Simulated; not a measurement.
# GeH2 (singlet): BHLYP, wB97M-V, B2PLYP, RKS PBE0, RPA-PBE over a scan of the distance Ge1–H3, cc-pVTZ, part 2 of 3

Gaussian basis; cc-pVTZ, all electrons in the functionals, frozen cores in the correlation of double hybrids and RPA. Earlier steps stand in the parts before.

**12. wB97M-V, 2.917 Å**

Input file in.yaml:

```yaml
crystal:
  periodic: [false, false, false]
  atoms:
    - {symbol: Ge, position_ang: [0.000000, -0.042824, -0.012700]}
    - {symbol: H, position_ang: [0.000000, 1.078026, -1.146188]}
    - {symbol: H, position_ang: [0.000000, 2.008200, 2.061472]}
basis:
  gaussian: {orbitals: cc-pVTZ}
magnetization: {spin_polarized: true, initial_magnetization: 0}
hamiltonian: {xc: {name: wB97M-V}}
output: {orbitals: {seedname: orbitals}}
```

Run with:

```console
> dft run in.yaml --threads 1 --pin off --events-out ev --progress --plain --max-ram 2513MiB --backend cpu
```

The program printed, shortened:

```text
Functional definition: wB97M-V
  name "wB97M-V"
  cite "Mardirossian & Head-Gordon, J. Chem. Phys. 144, 214110 (2016) doi:10.1063/1.4952647"
  cite "Becke, J. Chem. Phys. 107, 8554 (1997) doi:10.1063/1.475007"
  cite "Vydrov & Van Voorhis, J. Chem. Phys. 133, 244103 (2010) doi:10.1063/1.3521275"
  # Of w^i u^j: cxij and so on, Table III.
[...]
  gx(w, u) = 1 - cx + cx01*u + cx10*w
[...]
      + integral(e_c_pw_mod_opposite_spin*gos(b97_w_opposite, b97_u_opposite)) + vv10(b, c)
527 factors; their error is unknown
113 factors; integrals over basis functions are off by at most 3.7e-5 eV
[...]
mean field -56544.11960023 eV, -2077.9580683275 hartree, gradient 1.9e-6 eV, S^2 0.601790; 4 other end points of the search recorded, 0 dependent functions left out
reference -56544.11963728 eV, -2077.9580696893 hartree; 17, 17 occupied and 54, 54 virtual orbitals, 527 factors
Total energy: -56544.11963728 eV, -2077.9580696893 hartree
```

It took 28 s on 1 thread of AMD EPYC 7R13, shared host; peak memory 0.28 GiB.

From the report: ⟨S²⟩ of the determinant 0.602 (pure singlet: 0.00). The determinant is far from a pure spin state, so its energy mixes those of several spin states (harmless only where they are near-degenerate, as at dissociation).

From 1.594 Å: +266.9 kJ/mol.

**13. wB97M-V, 4.410 Å**

Input file in.yaml:

```yaml
crystal:
  periodic: [false, false, false]
  atoms:
    - {symbol: Ge, position_ang: [0.000000, -0.056997, -0.027033]}
    - {symbol: H, position_ang: [0.000000, 1.063853, -1.160521]}
    - {symbol: H, position_ang: [0.000000, 3.043797, 3.108756]}
basis:
  gaussian: {orbitals: cc-pVTZ}
magnetization: {spin_polarized: true, initial_magnetization: 0}
hamiltonian: {xc: {name: wB97M-V}}
output: {forces: true, orbitals: {seedname: orbitals}}
```

Launched as before.

The program printed:

```text
Functional definition: wB97M-V
  name "wB97M-V"
  cite "Mardirossian & Head-Gordon, J. Chem. Phys. 144, 214110 (2016) doi:10.1063/1.4952647"
  cite "Becke, J. Chem. Phys. 107, 8554 (1997) doi:10.1063/1.475007"
  cite "Vydrov & Van Voorhis, J. Chem. Phys. 133, 244103 (2010) doi:10.1063/1.3521275"
  # Of w^i u^j: cxij and so on, Table III.
  parameter omega = 0.3/bohr
  parameter cx = 0.15
  parameter cx01 = 1.007
  parameter cx10 = 0.259
  parameter css00 = 0.443
  parameter css04 = -1.437
  parameter css10 = -4.535
  parameter css20 = -3.390
  parameter css43 = 4.278
  parameter cos00 = 1.000
  parameter cos10 = 1.358
  parameter cos20 = 2.924
  parameter cos21 = -8.812
  parameter cos60 = -1.390
  parameter cos61 = 9.142
  parameter b = 6.0
  parameter c = 0.01
  gx(w, u) = 1 - cx + cx01*u + cx10*w
  gss(w, u) = css00 + css04*u^4 + css10*w + css20*w^2 + css43*w^4*u^3
  gos(w, u) = cos00 + cos10*w + (cos20 + cos21*u)*w^2 + (cos60 + cos61*u)*w^6
  exchange = spin_sum(e_x_unif_sr(omega)*gx(b97_w, b97_u_x)) + cx*exact_x_sr(omega) + exact_x_lr(omega)
  correlation = spin_sum(e_c_pw_mod_same_spin*gss(b97_w, b97_u_same))
      + integral(e_c_pw_mod_opposite_spin*gos(b97_w_opposite, b97_u_opposite)) + vv10(b, c)
527 factors; their error is unknown
113 factors; integrals over basis functions are off by at most 6.7e-5 eV
mean field evaluation 1: about -56537.9366 eV, gradient 1.4e1 eV
mean field evaluation 2: about -56529.6076 eV, gradient 2.2e1 eV
mean field evaluation 4: about -56541.5327 eV, gradient 2.6e0 eV
mean field evaluation 8: about -56541.6962 eV, gradient 2.5e-1 eV
mean field evaluation 16: about -56541.8217 eV, gradient 2.4e-3 eV
mean field evaluation 32: about -56543.7235 eV, gradient 1.0e-3 eV
mean field evaluation 64: about -56534.7800 eV, gradient 5.3e1 eV
mean field evaluation 96: about -56543.7235 eV, gradient 5.1e-10 eV
mean field -56543.72347276 eV, -2077.9435109115 hartree, gradient 5.1e-10 eV, S^2 0.996354; 4 other end points of the search recorded, 0 dependent functions left out
the calculation of the forces begins
reference -56543.72351332 eV, -2077.9435124023 hartree; 17, 17 occupied and 54, 54 virtual orbitals, 527 factors
Total energy: -56543.72351332 eV, -2077.9435124023 hartree
Atom 0 at     0.000000    -0.056997    -0.027033 Å, force     0.000000     0.045163    -0.029630 eV/Å
Atom 1 at     0.000000     1.063853    -1.160521 Å, force     0.000000    -0.036436     0.039367 eV/Å
Atom 2 at     0.000000     3.043797     3.108756 Å, force    -0.000000    -0.008727    -0.009736 eV/Å
Dipole moment:     0.000000    -0.021633     0.015653 e Å
```

It took 80 s on 1 thread of AMD EPYC 7R13, shared host; peak memory 0.26 GiB.

From the report: ⟨S²⟩ of the determinant 0.996 (pure singlet: 0.00). The determinant is far from a pure spin state, so its energy mixes those of several spin states (harmless only where they are near-degenerate, as at dissociation).

From 1.594 Å: +305.1 kJ/mol.

**14. B2PLYP, 1.421 Å**

Input file in.yaml:

```yaml
crystal:
  periodic: [false, false, false]
  atoms:
    - {symbol: Ge, position_ang: [0.000000, -0.028622, 0.001662]}
    - {symbol: H, position_ang: [0.000000, 1.092228, -1.131826]}
    - {symbol: H, position_ang: [0.000000, 0.970522, 1.012083]}
basis:
  gaussian: {orbitals: cc-pVTZ}
magnetization: {spin_polarized: true, initial_magnetization: 0}
hamiltonian: {xc: {name: B2PLYP}}
correlation: {electrons: outside_noble_gas}
```

The command is unchanged.

The program printed, shortened:

```text
Functional definition: B2PLYP
  name "B2PLYP"
  cite "Grimme, J. Chem. Phys. 124, 034108 (2006) doi:10.1063/1.2148954"
  cite "Becke, Phys. Rev. A 38, 3098 (1988) doi:10.1103/PhysRevA.38.3098"
  cite "Lee, Yang & Parr, Phys. Rev. B 37, 785 (1988) doi:10.1103/PhysRevB.37.785"
[...]
429 factors; integrals over basis functions are off by at most 1.6e-3 eV
[...]
mean field -56537.71617911 eV, -2077.7227469420 hartree, gradient 3.0e-6 eV, S^2 0.000000; 2 other end points of the search recorded, 0 dependent functions left out
14 core orbitals not correlated: weight in the atoms' cores, before any rotation towards them, 0.999 or more for the frozen orbitals, at most 0.001 for the correlated occupied ones
reference -56537.71629714 eV, -2077.7227512793 hartree; 3, 3 occupied and 54, 54 virtual orbitals, 429 factors
second order -3.48702097 eV of doubles, -0.00000000 eV of singles
Total energy: -56538.65779280 eV, -2077.7573506067 hartree
```

Wall time 5.5 s (1 thread of AMD EPYC 7R13, shared host).

From the report: ⟨S²⟩ of the determinant 0.000 (pure singlet: 0.00).

**15. B2PLYP, 1.594 Å**

Input file in.yaml:

```yaml
crystal:
  periodic: [false, false, false]
  atoms:
    - {symbol: Ge, position_ang: [0.000000, -0.030265, 0.000000]}
    - {symbol: H, position_ang: [0.000000, 1.090584, -1.133489]}
    - {symbol: H, position_ang: [0.000000, 1.090579, 1.133493]}
basis:
  gaussian: {orbitals: cc-pVTZ}
magnetization: {spin_polarized: true, initial_magnetization: 0}
hamiltonian: {xc: {name: B2PLYP}}
correlation: {electrons: outside_noble_gas}
```

Launched as before.

The program printed, shortened:

```text
Functional definition: B2PLYP
  name "B2PLYP"
  cite "Grimme, J. Chem. Phys. 124, 034108 (2006) doi:10.1063/1.2148954"
  cite "Becke, Phys. Rev. A 38, 3098 (1988) doi:10.1103/PhysRevA.38.3098"
  cite "Lee, Yang & Parr, Phys. Rev. B 37, 785 (1988) doi:10.1103/PhysRevB.37.785"
[...]
433 factors; integrals over basis functions are off by at most 5.4e-4 eV
[...]
mean field -56537.96624223 eV, -2077.7319365920 hartree, gradient 4.2e-6 eV, S^2 0.000000; 2 other end points of the search recorded, 0 dependent functions left out
14 core orbitals not correlated: weight in the atoms' cores, before any rotation towards them, 0.999 or more for the frozen orbitals, at most 0.000 for the correlated occupied ones
reference -56537.96636124 eV, -2077.7319409657 hartree; 3, 3 occupied and 54, 54 virtual orbitals, 433 factors
second order -3.51693996 eV of doubles, -0.00000000 eV of singles
Total energy: -56538.91593503 eV, -2077.7668371588 hartree
```

Run time: 5.6 s. Hardware: 1 thread of AMD EPYC 7R13, shared host.

From the report: ⟨S²⟩ of the determinant 0.000 (pure singlet: 0.00).

**16. B2PLYP, 1.750 Å**

Input file in.yaml:

```yaml
crystal:
  periodic: [false, false, false]
  atoms:
    - {symbol: Ge, position_ang: [0.000000, -0.031746, -0.001497]}
    - {symbol: H, position_ang: [0.000000, 1.089104, -1.134985]}
    - {symbol: H, position_ang: [0.000000, 1.198728, 1.242864]}
basis:
  gaussian: {orbitals: cc-pVTZ}
magnetization: {spin_polarized: true, initial_magnetization: 0}
hamiltonian: {xc: {name: B2PLYP}}
correlation: {electrons: outside_noble_gas}
```

The command is unchanged.

The program printed, shortened:

```text
Functional definition: B2PLYP
  name "B2PLYP"
  cite "Grimme, J. Chem. Phys. 124, 034108 (2006) doi:10.1063/1.2148954"
  cite "Becke, Phys. Rev. A 38, 3098 (1988) doi:10.1103/PhysRevA.38.3098"
  cite "Lee, Yang & Parr, Phys. Rev. B 37, 785 (1988) doi:10.1103/PhysRevB.37.785"
[...]
433 factors; integrals over basis functions are off by at most 1.2e-3 eV
[...]
mean field -56537.81873121 eV, -2077.7265156618 hartree, gradient 2.0e-6 eV, S^2 0.000000; 2 other end points of the search recorded, 0 dependent functions left out
14 core orbitals not correlated: weight in the atoms' cores, before any rotation towards them, 0.999 or more for the frozen orbitals, at most 0.000 for the correlated occupied ones
reference -56537.81885110 eV, -2077.7265200677 hartree; 3, 3 occupied and 54, 54 virtual orbitals, 433 factors
second order -3.55192074 eV of doubles, -0.00000000 eV of singles
Total energy: -56538.77786969 eV, -2077.7617633512 hartree
```

Wall time 4.5 s (1 thread of AMD EPYC 7R13, shared host).

From the report: ⟨S²⟩ of the determinant 0.000 (pure singlet: 0.00).

From 1.594 Å: +13.3 kJ/mol.

**17. B2PLYP, 2.214 Å**

Input file in.yaml:

```yaml
crystal:
  periodic: [false, false, false]
  atoms:
    - {symbol: Ge, position_ang: [0.000000, -0.036150, -0.005951]}
    - {symbol: H, position_ang: [0.000000, 1.084700, -1.139439]}
    - {symbol: H, position_ang: [0.000000, 1.520575, 1.568343]}
basis:
  gaussian: {orbitals: cc-pVTZ}
magnetization: {spin_polarized: true, initial_magnetization: 0}
hamiltonian: {xc: {name: B2PLYP}}
correlation: {electrons: outside_noble_gas}
```

Same command.

The program printed, shortened:

```text
Functional definition: B2PLYP
  name "B2PLYP"
  cite "Grimme, J. Chem. Phys. 124, 034108 (2006) doi:10.1063/1.2148954"
  cite "Becke, Phys. Rev. A 38, 3098 (1988) doi:10.1103/PhysRevA.38.3098"
  cite "Lee, Yang & Parr, Phys. Rev. B 37, 785 (1988) doi:10.1103/PhysRevB.37.785"
[...]
433 factors; integrals over basis functions are off by at most 1.1e-3 eV
[...]
mean field -56536.69584893 eV, -2077.6852504994 hartree, gradient 7.9e-6 eV, S^2 0.000000; 4 other end points of the search recorded, 0 dependent functions left out
14 core orbitals not correlated: weight in the atoms' cores, before any rotation towards them, 1.000 or more for the frozen orbitals, at most 0.000 for the correlated occupied ones
reference -56536.69597297 eV, -2077.6852550577 hartree; 3, 3 occupied and 54, 54 virtual orbitals, 433 factors
second order -3.70611415 eV of doubles, -0.00000000 eV of singles
Total energy: -56537.69662379 eV, -2077.7220282971 hartree
```

It took 4.5 s on 1 thread of AMD EPYC 7R13, shared host.

From the report: ⟨S²⟩ of the determinant 0.000 (pure singlet: 0.00).

From 1.594 Å: +117.6 kJ/mol.

**18. B2PLYP, 2.917 Å**

Input file in.yaml:

```yaml
crystal:
  periodic: [false, false, false]
  atoms:
    - {symbol: Ge, position_ang: [0.000000, -0.042824, -0.012700]}
    - {symbol: H, position_ang: [0.000000, 1.078026, -1.146188]}
    - {symbol: H, position_ang: [0.000000, 2.008200, 2.061472]}
basis:
  gaussian: {orbitals: cc-pVTZ}
magnetization: {spin_polarized: true, initial_magnetization: 0}
hamiltonian: {xc: {name: B2PLYP}}
correlation: {electrons: outside_noble_gas}
```

The command is unchanged.

The program printed, shortened:

```text
Functional definition: B2PLYP
  name "B2PLYP"
  cite "Grimme, J. Chem. Phys. 124, 034108 (2006) doi:10.1063/1.2148954"
  cite "Becke, Phys. Rev. A 38, 3098 (1988) doi:10.1103/PhysRevA.38.3098"
  cite "Lee, Yang & Parr, Phys. Rev. B 37, 785 (1988) doi:10.1103/PhysRevB.37.785"
[...]
427 factors; integrals over basis functions are off by at most 1.4e-3 eV
[...]
mean field -56535.46097840 eV, -2077.6398698445 hartree, gradient 2.3e-6 eV, S^2 0.703966; 8 other end points of the search recorded, 0 dependent functions left out
14 core orbitals not correlated: weight in the atoms' cores, before any rotation towards them, 1.000 or more for the frozen orbitals, at most 0.000 for the correlated occupied ones
reference -56535.46110315 eV, -2077.6398744287 hartree; 3, 3 occupied and 54, 54 virtual orbitals, 427 factors
second order -2.87336501 eV of doubles, -0.00000000 eV of singles
Total energy: -56536.23691170 eV, -2077.6683848672 hartree
```

Wall time 11 s (1 thread of AMD EPYC 7R13, shared host).

From the report: ⟨S²⟩ of the determinant 0.704 (pure singlet: 0.00). The determinant is far from a pure spin state, so its energy mixes those of several spin states (harmless only where they are near-degenerate, as at dissociation).

From 1.594 Å: +258.5 kJ/mol.

**19. B2PLYP, 4.410 Å**

Input file in.yaml:

```yaml
crystal:
  periodic: [false, false, false]
  atoms:
    - {symbol: Ge, position_ang: [0.000000, -0.056997, -0.027033]}
    - {symbol: H, position_ang: [0.000000, 1.063853, -1.160521]}
    - {symbol: H, position_ang: [0.000000, 3.043797, 3.108756]}
basis:
  gaussian: {orbitals: cc-pVTZ}
magnetization: {spin_polarized: true, initial_magnetization: 0}
hamiltonian: {xc: {name: B2PLYP}}
correlation: {electrons: outside_noble_gas}
```

Same command.

The program printed, shortened:

```text
Functional definition: B2PLYP
  name "B2PLYP"
  cite "Grimme, J. Chem. Phys. 124, 034108 (2006) doi:10.1063/1.2148954"
  cite "Becke, Phys. Rev. A 38, 3098 (1988) doi:10.1103/PhysRevA.38.3098"
  cite "Lee, Yang & Parr, Phys. Rev. B 37, 785 (1988) doi:10.1103/PhysRevB.37.785"
[...]
426 factors; integrals over basis functions are off by at most 7.2e-4 eV
[...]
mean field -56535.10979546 eV, -2077.6269641093 hartree, gradient 3.5e-6 eV, S^2 0.997511; 11 other end points of the search recorded, 0 dependent functions left out
14 core orbitals not correlated: weight in the atoms' cores, before any rotation towards them, 1.000 or more for the frozen orbitals, at most 0.000 for the correlated occupied ones
reference -56535.10993291 eV, -2077.6269691604 hartree; 3, 3 occupied and 54, 54 virtual orbitals, 426 factors
second order -2.60667345 eV of doubles, -0.00000000 eV of singles
Total energy: -56535.81373474 eV, -2077.6528334007 hartree
```

Wall time 20 s (1 thread of AMD EPYC 7R13, shared host).

From the report: ⟨S²⟩ of the determinant 0.998 (pure singlet: 0.00). The determinant is far from a pure spin state, so its energy mixes those of several spin states (harmless only where they are near-degenerate, as at dissociation).

From 1.594 Å: +299.3 kJ/mol.

**20. RKS PBE0, 1.421 Å**

Input file in.yaml:

```yaml
crystal:
  periodic: [false, false, false]
  atoms:
    - {symbol: Ge, position_ang: [0.000000, -0.028622, 0.001662]}
    - {symbol: H, position_ang: [0.000000, 1.092228, -1.131826]}
    - {symbol: H, position_ang: [0.000000, 0.970522, 1.012083]}
basis:
  gaussian: {orbitals: cc-pVTZ}
hamiltonian: {xc: {name: PBE0}}
```

Same command.

The program printed, shortened:

```text
Functional definition: PBE0
  name "PBE0"
  cite "Adamo & Barone, J. Chem. Phys. 110, 6158 (1999) doi:10.1063/1.478522"
  cite "Perdew, Burke & Ernzerhof, Phys. Rev. Lett. 77, 3865 (1996) doi:10.1103/PhysRevLett.77.3865"
  parent pbe
[...]
534 factors; their error is unknown
[...]
mean field -56542.67515958 eV, -2077.9049861127 hartree, gradient 8.8e-6 eV, S^2 0.000000; 0 other end points of the search recorded, 0 dependent functions left out
reference -56542.67518139 eV, -2077.9049869145 hartree; 17, 17 occupied and 54, 54 virtual orbitals, 534 factors
Total energy: -56542.67518139 eV, -2077.9049869145 hartree
```

Run time: 1.4 s. Hardware: 1 thread of AMD EPYC 7R13, shared host.

(Continued in part 3 of 3.)
